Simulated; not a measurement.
# The first electron to leave Pt

Aim: remove one electron from each of the outer sub-shells of Pt ([Xe] 4f14 5d10) in turn, let the ion relax, and find the cheapest removal. The parent's configuration is the lowest that an earlier search found at this level.

Program: a radial shooting solver on a logarithmic mesh, Libxc functionals. Level of theory: non-relativistic Kohn-Sham, PBE, spin-polarised, spherical densities, point nucleus; open shells are filled with parallel spins first. These are calculated values, not measurements, unless marked.

6 further runs of the same task are left out: 6 set aside as unsound or not needed.

## (1) Starting point

- element: platinum (Z = 78)
- charge: 0
- electrons: 78
- configuration: [Xe] 4f14 5d10

The outer shells:

Pt
```
[Xe] core
4f [↑↓][↑↓][↑↓][↑↓][↑↓][↑↓][↑↓]
5d [↑↓][↑↓][↑↓][↑↓][↑↓]
```

## (2) The parent, Pt

The run's settings:

```text
Z 78
configuration [Xe] 4f14 5d10
relativity non-relativistic
functional pbe,pbe
spin polarised
nucleus point
```

## (3) Remove 5d: [Xe] 4f14 5d9

The run's settings:

```text
Z 78
configuration [Xe] 4f14 5d9
relativity non-relativistic
functional pbe,pbe
spin polarised
nucleus point
```

## (4) Remove 5p: [Kr] 4d10 4f14 5s2 5p5 5d10

The run's settings:

```text
Z 78
configuration [Kr] 4d10 4f14 5s2 5p5 5d10
relativity non-relativistic
functional pbe,pbe
spin polarised
nucleus point
```

## (5) Remove 5s: [Kr] 4d10 4f14 5s1 5p6 5d10

The run's settings:

```text
Z 78
configuration [Kr] 4d10 4f14 5s1 5p6 5d10
relativity non-relativistic
functional pbe,pbe
spin polarised
nucleus point
```

## (6) Remove 4f: [Xe] 4f13 5d10

The run's settings:

```text
Z 78
configuration [Xe] 4f13 5d10
relativity non-relativistic
functional pbe,pbe
spin polarised
nucleus point
```

## (7) Ion rearranged (move 5d to 6s after a removal): [Xe] 4f14 5d8 6s1

The run's settings:

```text
Z 78
configuration [Xe] 4f14 5d8 6s1
relativity non-relativistic
functional pbe,pbe
spin polarised
nucleus point
```

## (8) Ion rearranged (move 5d to 6p after a removal): [Xe] 4f14 5d8 6p1

The run's settings:

```text
Z 78
configuration [Xe] 4f14 5d8 6p1
relativity non-relativistic
functional pbe,pbe
spin polarised
nucleus point
```

Q: Predict the outcome of this session. Wanted: for each run, case; final configuration; Δ-SCF; −ε of the level emptied.

**Answer**, as computed:

```tsv
case	final configuration	Δ-SCF (eV)	−ε of the level emptied (eV)
remove 5d	[Xe] 4f14 5d9	9.386	4.641
ion rearranged (move 5d to 6s after a removal)	[Xe] 4f14 5d8 6s1	13.599	-
ion rearranged (move 5d to 6p after a removal)	[Xe] 4f14 5d8 6p1	18.474	-
remove 5p	[Kr] 4d10 4f14 5s2 5p5 5d10	53.460	47.835
remove 5s	[Kr] 4d10 4f14 5s1 5p6 5d10	82.593	76.743
remove 4f	[Xe] 4f13 5d10	89.471	78.777
```

In words: Removal from 5d costs least (9.386 eV), ahead of 5p (53.460 eV). 5d is also the highest occupied level of the parent. NIST lists 8.959 eV (measured); its ground configuration differs from the one found lowest here for the parent. Relativity is left out here, which matters for elements this heavy. Open shells are spherical and high-spin; term and fine-structure splittings are not resolved.

**Sources of the measured values.**

NIST reports: ionisation energy of Pt 8.95883 eV.

Time and hardware: 7 timed runs behind this took 0.32 to 0.35 s of wall time each (median 0.33 s), on one thread (processor not recorded).
